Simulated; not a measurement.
# HfNiS4: what a guessed cell relaxes into, part 3 of 3

Aim: relax a trial structure of HfNiS4 and see where it ends.

DFT PBE, scalar-relativistic, plane waves, PAW. Earlier steps stand in the parts before.

## 4. Coarse relaxation, continued

The end of the coarse run is made exact in the group found at a tolerance of 0.06 Å and reduced to its primitive cell. The moments had died out, so spin is switched off.

input.yaml

```yaml
crystal:
  lattice:
    - [6.0221969932, 0.0, 0.0]
    - [-3.0110984966, 5.2153755827, 0.0]
    - [0.0, 0.0, 3.2206575721]
  atoms:
    - { symbol: Hf, position: [0.3333333333, 0.6666666667, 0.0] }
    - { symbol: Ni, position: [0.6666666667, 0.3333333333, 0.0] }
    - { symbol: S, position: [0.0, 0.0, 0.0] }
    - { symbol: S, position: [0.3611141726, 0.1805570863, 0.5] }
    - { symbol: S, position: [0.8194429137, 0.1805570863, 0.5] }
    - { symbol: S, position: [0.8194429137, 0.6388858274, 0.5] }
basis:
  ecutwfc: 420
kpoints:
  mp_grid: { grid: [3, 3, 6] }
hamiltonian:
  xc: pbe
scf:
  occupations: { method: gaussian, width: 0.1 }
  lower_state_search: "off"
output:
  forces: true
  stress: true
  eigenvalues: true
relax:
  adjacent_minimum: "off"
  f_tol: 0.04
  max_steps: 70
  cell: { stress_tol: 0.4 }
```

The run is started by

```
> dft run input.yaml --threads 1 --pin off --max-ram 2560MiB --backend cpu --events-out ev --progress --plain --runs-dir out
```

Log, shortened:

```text
[...]
relax step   4: F+E_penalty+E_count = -25166.89010583 eV  Δ(F+E_penalty+E_count) = -4.588e-5 eV  max|allowed force component| = 5.905e-3 eV/Å  Δτ_max = 0.0000 Å  P = -0.021 GPa  Ω = 101.722 Å³  stress off target by 3.12e-2 GPa  SCF on the basis re-selected at this cell (its energy is not [...]
SCF converged after 6 iterations
Free energy (F): -25166.890106 eV
[...]
E sigma→0 (E₀):  -25166.881067 eV
[...]
    - [0.0, 0.0, 3.201694923169535]
  atoms:
    - { symbol: Hf, position: [0.3333333333333333, 0.6666666666666666, 0.0] }
    - { symbol: Ni, position: [0.6666666666666667, 0.3333333333333333, 0.0] }
    - { symbol: S, position: [3.972038599978048e-20, 5.543619529307977e-20, 0.0] }
    - { symbol: S, position: [0.35930508868811645, 0.17965254434405817, 0.5] }
    - { symbol: S, position: [0.8203474556559419, 0.17965254434405817, 0.5] }
    - { symbol: S, position: [0.8203474556559418, 0.6406949113118835, 0.5] }
```

It took 25 s on 1 thread of Arm Neoverse V1, shared host; peak memory 0.37 GiB.

## 5. Final relaxation

The end of the coarse run is made exact in the group found at a tolerance of 0.06 Å and reduced to its primitive cell.

input.yaml

```yaml
crystal:
  lattice:
    - [6.0569342556, 0.0, 0.0]
    - [-3.0284671278, 5.2454589344, 0.0]
    - [0.0, 0.0, 3.2016949232]
  atoms:
    - { symbol: Hf, position: [0.3333333333, 0.6666666667, 0.0] }
    - { symbol: Ni, position: [0.6666666667, 0.3333333333, 0.0] }
    - { symbol: S, position: [0.0, 0.0, 0.0] }
    - { symbol: S, position: [0.3593050887, 0.1796525443, 0.5] }
    - { symbol: S, position: [0.8203474557, 0.1796525443, 0.5] }
    - { symbol: S, position: [0.8203474557, 0.6406949113, 0.5] }
basis:
  ecutwfc: 420
kpoints:
  mp_grid: { grid: [6, 6, 12] }
hamiltonian:
  xc: pbe
scf:
  occupations: { method: gaussian, width: 0.1 }
output:
  forces: true
  stress: true
  eigenvalues: true
relax:
  adjacent_minimum: "off"
  f_tol: 0.01
  max_steps: 80
  cell: { stress_tol: 0.05 }
```

The run is started by

```
> dft run input.yaml --threads 1 --pin off --max-ram 2560MiB --backend cpu --events-out ev --progress --plain --runs-dir out
```

Log:

```text
Warning: RAYON_NUM_THREADS=1 ignored (pool sized by the plan → 1); use --threads N
[... 10 set-up lines as earlier in the session ...]
Crystal: 6 atoms, lattice volume = 101.722 Å³
Basis set: ecut = 420 eV, 2009 PW (Γ), exchange–correlation on 90×90×48 points (8 copies of the dense FFT grid, shifted against one another)
Bands: 41, of which v1, the nominal top of the filled ones, is band 34 counted from 1 (33 counted from 0)
[... 1 set-up line as earlier in the session ...]
Space group: P-6m2 (ITA 187), of the structure as read, at distance tolerance 4.7e-5 Å
k-points: 49 of 432 (time reversal used)
[... 7 set-up lines as earlier in the session ...]
Initial density: superposition of atomic densities (neutral atoms: chi_scale 0, normalization atom), corrected by the library's trained network
[... 2 set-up lines as earlier in the session ...]
SCF iter   1: F=—  HF=-25166.912206 eV  |F-HF|=—  |Δ(HF+E_count)|=         —  Δρ=7.70e-3  dr2=6.82e-2  ethr=1.77e-3  ⟨swp⟩=5.7  Hψ=7350  notcnv=0
preconditioner: auto → Kerker (q_TF=auto, 2.551 Å⁻¹)  [metal: Δε(μ)=0.083 eV  Ē_g=9.261 eV  σ=0.100 eV  W_gap=0.44  n_scr=32 (ndim 8)  ℏωp=26.5 eV  f_vac=0.000  D(μ)=2.51/eV (n_scr^D=14)]
SCF iter   2: F=—  HF=-25166.904008 eV  |F-HF|=—  |Δ(HF+E_count)|=   8.20e-3  Δρ=4.61e-3  dr2=3.28e-2  ethr=1.00e-4  ⟨swp⟩=1.0  Hψ=2401  notcnv=0
SCF iter   3: F=—  HF=-25166.898263 eV  |F-HF|=—  |Δ(HF+E_count)|=   5.74e-3  Δρ=1.05e-3  dr2=1.91e-3  ethr=4.83e-5  ⟨swp⟩=2.6  Hψ=3260  notcnv=0
SCF iter   4: F=—  HF=-25166.897842 eV  |F-HF|=—  |Δ(HF+E_count)|=   4.21e-4  Δρ=7.16e-4  dr2=4.07e-4  ethr=2.80e-6  ⟨swp⟩=2.0  Hψ=3488  notcnv=0
SCF iter   5: F=—  HF=-25166.897716 eV  |F-HF|=—  |Δ(HF+E_count)|=   1.27e-4  Δρ=2.93e-4  dr2=8.79e-5  ethr=5.99e-7  ⟨swp⟩=2.0  Hψ=2566  notcnv=0
SCF iter   6: F=—  HF=-25166.897763 eV  |F-HF|=—  |Δ(HF+E_count)|=   4.75e-5  Δρ=6.89e-5  dr2=6.74e-6  ethr=1.29e-7  ⟨swp⟩=2.0  Hψ=2841  notcnv=0  defer=35
SCF iter   7: F=—  HF=-25166.897764 eV  |F-HF|=—  |Δ(HF+E_count)|=   4.08e-7  Δρ=2.41e-5  dr2=7.63e-7  ethr=9.92e-9  ⟨swp⟩=1.7  Hψ=2123  notcnv=0  defer=35
SCF iter   8: F=-25166.897764 eV  HF=-25166.897764 eV  |F-HF|=6.11e-8  |Δ(HF+E_count)|=   9.11e-8  Δρ=7.31e-6  dr2=7.31e-8  ethr=1.47e-10  ⟨swp⟩=7.3  Hψ=9285  notcnv=0
SCF 1 converged in 8 iterations: F = -25166.897764 eV  dr2 = 7.31e-8
relax step   1: F+E_penalty+E_count = -25166.89776351 eV  Δ(F+E_penalty+E_count) = +0.000e0 eV  max|allowed force component| = 1.347e-1 eV/Å  Δτ_max = 0.0000 Å  P = -0.340 GPa  Ω = 101.722 Å³  (8 SCF iters, dr2 threshold 1.00e-7 eV, accepted)
Crystal: 6 atoms, lattice volume = 100.829 Å³
Basis set: ecut = 420 eV, 1973 PW (Γ), exchange–correlation on 90×90×48 points (8 copies of the dense FFT grid, shifted against one another)
Initial density: handed on by an earlier stage of this run
Initial wavefunctions: those handed on with the density
iter 1 solved again at ethr=1.77e-5 eV; its pass at ethr=3.10e-3 eV (dr2=1.20e-2 eV) is discarded
SCF iter   1: F=—  HF=-25166.909852 eV  |F-HF|=—  |Δ(HF+E_count)|=         —  Δρ=2.93e-3  dr2=1.19e-2  ethr=1.77e-5  ⟨swp⟩=1.9  Hψ=9377  notcnv=0
preconditioner: auto → Kerker (q_TF=auto, 2.555 Å⁻¹)  [metal: Δε(μ)=0.039 eV  Ē_g=9.312 eV  σ=0.100 eV  W_gap=0.21  n_scr=32 (ndim 8)  ℏωp=26.7 eV  f_vac=0.000  D(μ)=2.66/eV (n_scr^D=14)]
SCF iter   2: F=—  HF=-25166.908920 eV  |F-HF|=—  |Δ(HF+E_count)|=   9.32e-4  Δρ=1.17e-3  dr2=2.90e-3  ethr=1.75e-5  ⟨swp⟩=1.0  Hψ=2010  notcnv=0
SCF iter   3: F=—  HF=-25166.908447 eV  |F-HF|=—  |Δ(HF+E_count)|=   4.73e-4  Δρ=5.06e-4  dr2=4.41e-4  ethr=4.26e-6  ⟨swp⟩=2.1  Hψ=2509  notcnv=0
SCF iter   4: F=—  HF=-25166.908488 eV  |F-HF|=—  |Δ(HF+E_count)|=   4.07e-5  Δρ=1.86e-4  dr2=2.83e-5  ethr=6.48e-7  ⟨swp⟩=2.1  Hψ=3073  notcnv=0
SCF iter   5: F=—  HF=-25166.908487 eV  |F-HF|=—  |Δ(HF+E_count)|=   1.07e-6  Δρ=9.25e-5  dr2=8.75e-6  ethr=4.16e-8  ⟨swp⟩=2.0  Hψ=3077  notcnv=0
SCF iter   6: F=-25166.908480 eV  HF=-25166.908480 eV  |F-HF|=1.22e-7  |Δ(HF+E_count)|=   6.56e-6  Δρ=2.52e-5  dr2=5.40e-7  ethr=8.82e-10  ⟨swp⟩=3.4  Hψ=9081  notcnv=0
the search or the solves at the SCF's close seem to have found levels that the self-consistency loop had missed (the run counts 1). By its estimate they hold under 1e-12 electrons; where the run keeps them, the occupations were computed again with them
SCF 2 converged in 6 iterations: F = -25166.908480 eV  dr2 = 5.40e-7
relax step   2: F+E_penalty+E_count = -25166.90848027 eV  Δ(F+E_penalty+E_count) = -1.072e-2 eV  max|allowed force component| = 4.490e-2 eV/Å  Δτ_max = 0.0060 Å  P = -0.128 GPa  Ω = 100.829 Å³  energy of the carried Pulay correction = +1.292e-4 eV  (6 SCF iters, dr2 threshold 6.00e-7 eV, accepted)
Crystal: 6 atoms, lattice volume = 100.650 Å³
iter 1 solved again at ethr=1.78e-6 eV; its pass at ethr=3.10e-3 eV (dr2=1.21e-3 eV) is discarded
SCF iter   1: F=—  HF=-25166.908842 eV  |F-HF|=—  |Δ(HF+E_count)|=         —  Δρ=6.98e-4  dr2=1.21e-3  ethr=1.78e-6  ⟨swp⟩=1.1  Hψ=6969  notcnv=0
preconditioner: auto → Kerker (q_TF=auto, 2.556 Å⁻¹)  [metal: Δε(μ)=0.016 eV  Ē_g=9.308 eV  σ=0.100 eV  W_gap=0.09  n_scr=32 (ndim 8)  ℏωp=26.7 eV  f_vac=0.000  D(μ)=2.56/eV (n_scr^D=14)]
SCF iter   2: F=—  HF=-25166.908756 eV  |F-HF|=—  |Δ(HF+E_count)|=   8.53e-5  Δρ=2.95e-4  dr2=3.76e-4  ethr=1.78e-6  ⟨swp⟩=1.0  Hψ=2011  notcnv=0
SCF iter   3: F=—  HF=-25166.908711 eV  |F-HF|=—  |Δ(HF+E_count)|=   4.54e-5  Δρ=1.60e-4  dr2=3.91e-5  ethr=5.53e-7  ⟨swp⟩=2.3  Hψ=2673  notcnv=0
SCF iter   4: F=—  HF=-25166.908797 eV  |F-HF|=—  |Δ(HF+E_count)|=   8.61e-5  Δρ=4.39e-5  dr2=2.79e-6  ethr=5.75e-8  ⟨swp⟩=2.0  Hψ=3137  notcnv=0
SCF iter   5: F=—  HF=-25166.908797 eV  |F-HF|=—  |Δ(HF+E_count)|=   4.25e-7  Δρ=2.98e-5  dr2=7.47e-7  ethr=4.11e-9  ⟨swp⟩=2.4  Hψ=3436  notcnv=0
SCF iter   6: F=-25166.908796 eV  HF=-25166.908796 eV  |F-HF|=1.70e-8  |Δ(HF+E_count)|=   2.22e-7  Δρ=6.23e-6  dr2=3.89e-8  ethr=1.85e-10  ⟨swp⟩=3.3  Hψ=8671  notcnv=0
SCF 3 converged in 6 iterations: F = -25166.908796 eV  dr2 = 3.89e-8
relax step   3: F+E_penalty+E_count = -25166.90879645 eV  Δ(F+E_penalty+E_count) = -3.162e-4 eV  max|allowed force component| = 9.652e-3 eV/Å  Δτ_max = 0.0026 Å  P = -0.016 GPa  Ω = 100.650 Å³  energy of the carried Pulay correction = +1.552e-4 eV  (6 SCF iters, dr2 threshold 1.26e-7 eV, accepted)
Crystal: 6 atoms, lattice volume = 100.624 Å³
iter 1 solved again at ethr=1.10e-7 eV; its pass at ethr=3.10e-3 eV (dr2=7.49e-5 eV) is discarded
SCF iter   1: F=—  HF=-25166.908733 eV  |F-HF|=—  |Δ(HF+E_count)|=         —  Δρ=1.68e-4  dr2=7.43e-5  ethr=1.10e-7  ⟨swp⟩=2.2  Hψ=8819  notcnv=0
preconditioner: auto → Kerker (q_TF=auto, 2.556 Å⁻¹)  [metal: Δε(μ)=0.012 eV  Ē_g=9.310 eV  σ=0.100 eV  W_gap=0.07  n_scr=32 (ndim 8)  ℏωp=26.7 eV  f_vac=0.000  D(μ)=2.57/eV (n_scr^D=14)]
SCF iter   2: F=—  HF=-25166.908817 eV  |F-HF|=—  |Δ(HF+E_count)|=   8.45e-5  Δρ=7.37e-5  dr2=2.27e-5  ethr=1.09e-7  ⟨swp⟩=1.0  Hψ=2011  notcnv=0
SCF iter   3: F=—  HF=-25166.908811 eV  |F-HF|=—  |Δ(HF+E_count)|=   6.05e-6  Δρ=4.15e-5  dr2=2.32e-6  ethr=3.34e-8  ⟨swp⟩=1.4  Hψ=2050  notcnv=0
SCF iter   4: F=—  HF=-25166.908817 eV  |F-HF|=—  |Δ(HF+E_count)|=   5.49e-6  Δρ=1.10e-5  dr2=2.24e-7  ethr=3.41e-9  ⟨swp⟩=2.0  Hψ=3143  notcnv=0
SCF iter   5: F=—  HF=-25166.908817 eV  |F-HF|=—  |Δ(HF+E_count)|=   3.47e-8  Δρ=5.87e-6  dr2=2.71e-8  ethr=3.30e-10  ⟨swp⟩=2.0  Hψ=3207  notcnv=0
SCF iter   6: F=—  HF=-25166.908817 eV  |F-HF|=—  |Δ(HF+E_count)|=   1.90e-8  Δρ=2.00e-6  dr2=7.97e-9  ethr=1.06e-11  ⟨swp⟩=4.3  Hψ=7299  notcnv=0
SCF iter   7: F=-25166.908817 eV  HF=-25166.908817 eV  |F-HF|=1.29e-9  |Δ(HF+E_count)|=  2.26e-10  Δρ=1.10e-6  dr2=1.81e-9  ethr=1.06e-11  ⟨swp⟩=4.0  Hψ=7045  notcnv=0
SCF 4 converged in 7 iterations: F = -25166.908817 eV  dr2 = 1.81e-9
relax step   4: F+E_penalty+E_count = -25166.90881655 eV  Δ(F+E_penalty+E_count) = -2.010e-5 eV  max|allowed force component| = 4.189e-4 eV/Å  Δτ_max = 0.0007 Å  P = +0.003 GPa  Ω = 100.624 Å³  energy of the carried Pulay correction = +1.589e-4 eV  (7 SCF iters, dr2 threshold 7.21e-9 eV, accepted)
Initial wavefunctions: pseudopotential atomic-orbital guess (no wavefunctions were taken with the density)
iter 1 solved again at ethr=6.46e-7 eV; its pass at ethr=3.10e-3 eV (dr2=4.39e-4 eV) is discarded
SCF iter   1: F=—  HF=-25166.908525 eV  |F-HF|=—  |Δ(HF+E_count)|=         —  Δρ=1.34e-4  dr2=3.84e-7  ethr=6.46e-7  ⟨swp⟩=3.0  Hψ=11838  notcnv=0
eigensolver tolerance schedule: the retry pair's looser diagonalisation over-reported the residual by 1142.72 of it (diagonalisation noise at 0.31 of the residual, at the tolerance the schedule requests for it); recorded, not acted on — ethr = c·dr2/N_el stays at c = 1.0e-1
preconditioner: auto → Kerker (q_TF=auto, 2.556 Å⁻¹)  [metal: Δε(μ)=0.010 eV  Ē_g=9.310 eV  σ=0.100 eV  W_gap=0.06  n_scr=32 (ndim 8)  ℏωp=26.7 eV  f_vac=0.000  D(μ)=2.58/eV (n_scr^D=14)]
SCF iter   2: F=—  HF=-25166.908688 eV  |F-HF|=—  |Δ(HF+E_count)|=   1.63e-4  Δρ=6.82e-5  dr2=1.40e-7  ethr=5.65e-10  ⟨swp⟩=2.3  Hψ=3689  notcnv=0
SCF iter   3: F=—  HF=-25166.908710 eV  |F-HF|=—  |Δ(HF+E_count)|=   2.13e-5  Δρ=2.09e-5  dr2=1.27e-8  ethr=2.06e-10  ⟨swp⟩=2.0  Hψ=2508  notcnv=0
SCF iter   4: F=—  HF=-25166.908712 eV  |F-HF|=—  |Δ(HF+E_count)|=   2.21e-6  Δρ=1.29e-6  dr2=1.09e-9  ethr=1.87e-11  ⟨swp⟩=2.2  Hψ=3179  notcnv=0
SCF iter   5: F=—  HF=-25166.908712 eV  |F-HF|=—  |Δ(HF+E_count)|=  2.47e-10  Δρ=5.70e-7  dr2=1.72e-10  ethr=1.60e-12  ⟨swp⟩=2.0  Hψ=2974  notcnv=0
SCF iter   6: F=-25166.908712 eV  HF=-25166.908712 eV  |F-HF|=5.09e-11  |Δ(HF+E_count)|=  4.80e-10  Δρ=2.38e-7  dr2=4.30e-11  ethr=1.00e-12  ⟨swp⟩=4.3  Hψ=7228  notcnv=0
SCF 5 converged in 6 iterations: F = -25166.908712 eV  dr2 = 4.30e-11
relax step   5: F+E_penalty+E_count = -25166.90871187 eV  Δ(F+E_penalty+E_count) = +1.047e-4 eV  max|allowed force component| = 3.860e-4 eV/Å  Δτ_max = 0.0000 Å  P = +0.004 GPa  Ω = 100.624 Å³  stress off target by 8.79e-3 GPa  SCF on the basis re-selected at this cell (its energy is not comparable with the rows above)  (6 SCF iters)
basis re-selected at this cell: Δ(F+E_penalty+E_count) = +1.047e-4 eV, ΔP = +0.001 GPa vs the last step (what re-selecting the basis moved, of the pressure what is left beyond the Pulay correction that the steps carried, after the strain that the cell walked since its last selection, with what the two solves' SCF thresholds leave and, on support functions, any second-order correction that the steps lacked; it is no measure of the basis error at this ecutwfc). This SCF's stress stands 8.79e-3 GPa from its target on what of the cell is left free (relax.cell.stress_tol is 5.00e-2 GPa) and its largest allowed force component is 3.86e-4 eV/Å (relax.f_tol is 1.00e-2 eV/Å): within both
SCF converged after 6 iterations
Free energy (F): -25166.908712 eV
Harris-Foulkes:  -25166.908712 eV  (|F-HF|=5.09e-11)
Internal energy: -25166.895826 eV  (E = F + TS)
E sigma→0 (E₀):  -25166.902269 eV
Entropy (-TS):   -0.012886 eV (-2.148 meV/atom)
Fermi energy:    12.749335 eV
--- Per-component energies (eV) ---
  E_band       = -463.332254
  E_kinetic    = 1126.687309
  E_local      = -11687.607808  (includes V_loc(G=0)·N_el)
  E_nonlocal   = -493.412672
  E_hartree    = 5214.271661
  E_xc         = -770.852488
  E_vxc        = -722.595506  (∫ρ·V_xc dr)
  E_paw        = -10954.917837  (= ΣΔE_a)
  E_vpaw       = 885.053177  (= ΣTr[D̂ρ^β])
  E_aug_tail   = 0.000490  (compensation charges beyond the density's cutoff)
  E_ewald      = -7601.064481
  E_smearing   = -0.012886  (= −TS)
  E_closure    = 0.000000  (closes the sum)
  Σ components = -25166.908712   (vs F -25166.908712, Δ=0.00e0)
--- Forces (eV/Å), atoms counted from 1 ---
  atom   1  Hf    -0.00000000     0.00000000     0.00000000
  atom   2  Ni     0.00000000     0.00000000     0.00000000
  atom   3  S      0.00000000     0.00000000     0.00000000
  atom   4  S     -0.00033429    -0.00019300     0.00000000
  atom   5  S      0.00033429    -0.00019300    -0.00000000
  atom   6  S      0.00000000     0.00038601    -0.00000000
  max |Σ_I F_I| component: 2.15e-16 eV/Å
--- Stress (GPa, compression-positive) ---
        0.001637      -0.000000       0.000000
       -0.000000       0.001637       0.000000
        0.000000       0.000000       0.008788
  P = ⅓ Tr σ = 0.0040 GPa (0.040 kbar)
--- Band table (eV; the first three rows and the last of 49) ---
  k-point 0: bands = ["-91.0572", "-51.7223", "-51.3715", "-51.3330", "-51.3330", "-20.0347", "-20.0347", "-19.4418", "-4.3900", "-1.4350", "-1.4328", "-1.3525", "-1.3525", "-1.3082", "-1.3082", "-1.2587", "-0.8655", "-0.8655", "-0.1933", "6.1294", "6.1294", "7.6697", "8.2636", "8.8611", "8.8611", "9.5132", "9.5132", "9.9123", "10.2717", "11.7554", "11.7936", "11.7936", "12.7818", "12.7818", "12.8291", "12.9885", "13.0080", "13.0080", "14.5149", "14.5149", "14.8828"]
  k-point 1: bands = ["-91.0572", "-51.7228", "-51.3705", "-51.3329", "-51.3329", "-20.0327", "-20.0327", "-19.4632", "-4.3077", "-1.4348", "-1.4327", "-1.3535", "-1.3535", "-1.3068", "-1.3068", "-1.2613", "-0.8105", "-0.8105", "-0.1632", "6.1403", "6.1403", "6.9857", "8.2793", "8.7489", "8.7489", "9.6066", "9.6066", "10.1788", "10.7820", "11.4856", "11.4856", "11.7951", "12.2867", "12.2867", "12.4024", "13.1705", "13.4278", "13.4278", "14.6949", "14.6949", "14.8475"]
  k-point 2: bands = ["-91.0572", "-51.7239", "-51.3680", "-51.3328", "-51.3328", "-20.0270", "-20.0270", "-19.5212", "-4.0634", "-1.4343", "-1.4326", "-1.3556", "-1.3556", "-1.3030", "-1.3030", "-1.2685", "-0.6533", "-0.6533", "-0.1020", "5.8105", "6.1581", "6.1581", "8.3353", "8.4535", "8.4535", "9.7930", "9.7930", "10.6473", "10.7495", "10.7495", "11.0749", "11.9071", "12.0829", "12.0829", "12.3290", "13.4283", "13.6526", "13.6526", "14.4689", "14.4689", "15.1490"]
  k-point 48: bands = ["-91.0570", "-51.7286", "-51.3576", "-51.3324", "-51.3323", "-20.0041", "-20.0041", "-19.7529", "-1.4490", "-1.4322", "-1.4320", "-1.3616", "-1.3418", "-1.2952", "-1.2932", "-1.2870", "-1.1544", "-1.0502", "0.0967", "4.7628", "5.5929", "5.6358", "7.4075", "8.2615", "8.6334", "9.2945", "9.8558", "9.8713", "10.0018", "10.5216", "10.5474", "10.8500", "11.1109", "12.7080", "13.0650", "13.1606", "13.1904", "13.3422", "13.4199", "14.0144", "16.9904"]
--- Relaxed structure (4 steps of the walk, 4 accepted, 1 SCFs on fresh bases) ---
  F+E_penalty+E_count = -25166.90871187 eV   max|allowed force component| = 3.860e-4 eV/Å   (the final SCF, on the basis selected at the relaxed cell)
  cell:  # Å, volume = 100.6244 Å³
    - [5.999306699844392, 6.663820826308826e-33, 1.3582677961680436e-19]
    - [-2.999653349922196, 5.195552007159428, -6.791338980840283e-20]
    - [7.179802394779704e-20, -3.96280700093586e-34, 3.2282766495366566]
  atoms:
    - { symbol: Hf, position: [0.3333333333333332, 0.6666666666666665, -1.250167761427974e-34] }
    - { symbol: Ni, position: [0.6666666666666666, 0.3333333333333333, 4.2129717533470784e-35] }
    - { symbol: S, position: [-8.948236635498419e-17, 1.2335811386160037e-17, -8.634004256795896e-35] }
    - { symbol: S, position: [0.357539980098768, 0.17876999004938401, 0.49999999999999994] }
    - { symbol: S, position: [0.8212300099506158, 0.17876999004938401, 0.49999999999999994] }
    - { symbol: S, position: [0.8212300099506158, 0.6424600199012319, 0.49999999999999994] }
```

It took 2 min on 1 thread of Arm Neoverse V1, shared host; peak memory 0.47 GiB.

Relaxation path:

| step | energy from step 1 (eV/cell) | largest force component (eV/Å) | pressure (GPa) | volume (Å³) |
| --- | --- | --- | --- | --- |
| 1 | 0.0000 | 0.1347 | -0.34 | 101.72 |
| 2 | -0.0107 | 0.0449 | -0.13 | 100.83 |
| 3 | -0.0110 | 0.0097 | -0.02 | 100.65 |
| 4 | -0.0111 | 0.0004 | 0.00 | 100.62 |
| 5 | -0.0109 | 0.0004 | 0.00 | 100.62 |

Step 1 is the start. Step 5 repeats the geometry before it on a plane-wave basis chosen anew for that cell, so its energy need not be comparable with the rows above.

|  | before | after | change |
| --- | --- | --- | --- |
| a (Å) | 6.057 | 5.999 | -1.0 % |
| b (Å) | 6.057 | 5.999 | -1.0 % |
| c (Å) | 3.202 | 3.228 | +0.8 % |
| volume (Å³/atom) | 16.95 | 16.77 | -1.1 % |
| shortest distance (Å) | 2.272 | 2.277 | +0.2 % |
| space group (0.01 Å) | P-6m2 | P-6m2 | same |

Forces and stress were held to the start's 12 operations: a distortion of lower symmetry was not tested.

## 6. What came out

This closing draws on all 3 parts. Changes of volume or cell count from the first structure of part 1.

| quantity | value |
| --- | --- |
| symmetry at the end (tolerance 0.05 Å) | space group P-6m2 (No. 187) |
| conventional cell | a = 5.999 Å, b = 5.999 Å, c = 3.228 Å, α = 90.00°, β = 90.00°, γ = 120.00° |
| volume | 16.77 Å³/atom |
| energy over the elements | +0.40 eV/atom |
| gap on the mesh | none (metal) |

In words: The space group P-6m2 (No. 187) is kept, and the volume per atom shrinks by 17.2 % from the first guess. The formation energy is positive, so the separate elements lie lower. No finished test with a distortion of lower symmetry is shown, so the end may be a saddle point. The runs treat Hf without spin-orbit coupling. Some metallic runs here have no spin polarisation while others do, so their energies compare only roughly. With one magnetic atom in the cell only ferromagnetic order fits, and no U was applied, so an antiferromagnetic state was not tested. Without a U such compounds often come out metallic though many are antiferromagnetic insulators. Other magnetic orders were not searched.
